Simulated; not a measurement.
# HfS2: the cost of one run

Method: DFT PBE+D3(BJ), scalar-relativistic, plane waves, PAW.

## 1. The starting structure

The structure is trigonal, space group P-3m1 (No. 164). Conventional cell: a = 3.640 Å, b = 3.640 Å, c = 20.859 Å, α = 90.00°, β = 90.00°, γ = 120.00°. S (site symmetry 3m) is surrounded by 3 Hf at 2.54 Å. Hf (site symmetry -3m) has 6 S at 2.54 Å as nearest neighbours.

As a file:

```cif
data_structure
_symmetry_space_group_name_H-M 'P 1'
_symmetry_Int_Tables_number 1
_cell_length_a 3.6397
_cell_length_b 3.6397
_cell_length_c 20.8588
_cell_angle_alpha 90.000
_cell_angle_beta 90.000
_cell_angle_gamma 120.000
_cell_volume 239.30
loop_
_atom_site_label
_atom_site_type_symbol
_atom_site_fract_x
_atom_site_fract_y
_atom_site_fract_z
_atom_site_occupancy
S1 S 0.66667 0.33333 0.43147 1
Hf1 Hf 0.00000 0.00000 0.50000 1
S2 S 0.33333 0.66667 0.56853 1
```

Free-standing sheet.

## 2. Relaxing the sheet and its cell in the plane

File input.yaml:

```yaml
crystal:
  lattice:
    - [3.63966418, 0.0, 0.0]
    - [-1.81983209, 3.15204164, 0.0]
    - [0.0, 0.0, 20.8588061882]
  atoms:
    - { symbol: S, position: [0.66666667, 0.33333334, 0.4314724399] }
    - { symbol: Hf, position: [0.0, 0.0, 0.5] }
    - { symbol: S, position: [0.33333333, 0.66666666, 0.5685275601] }
basis:
  ecutwfc: 420.0
  fft_grid_basis: typed
kpoints:
  mp_grid: { grid: [12, 12, 1] }
hamiltonian:
  xc: pbe
  dispersion: d3bj
  pseudopotentials: { kind: paw }
scf:
  occupations: { method: gaussian, width: 0.05 }
output:
  forces: true
  eigenvalues: true
  stress: true
efield:
  axis: 3
  dipole_correction: true
  ramp_width: 0.04
relax:
  adjacent_minimum: "off"
  f_tol: 0.02
  max_steps: 60
  cell: { fix: [c, alpha, beta], stress_tol: 0.05 }
```

Command:

```console
$ dft run input.yaml --threads 4 --pin off --max-ram 8847MiB --backend cpu --events-out ev --progress --plain --runs-dir out
```

**Question.** How long does this run take on 4 threads of Arm Neoverse V2, shared host, and how much memory does it need?

About 13 s, with a peak of 0.54 GiB.
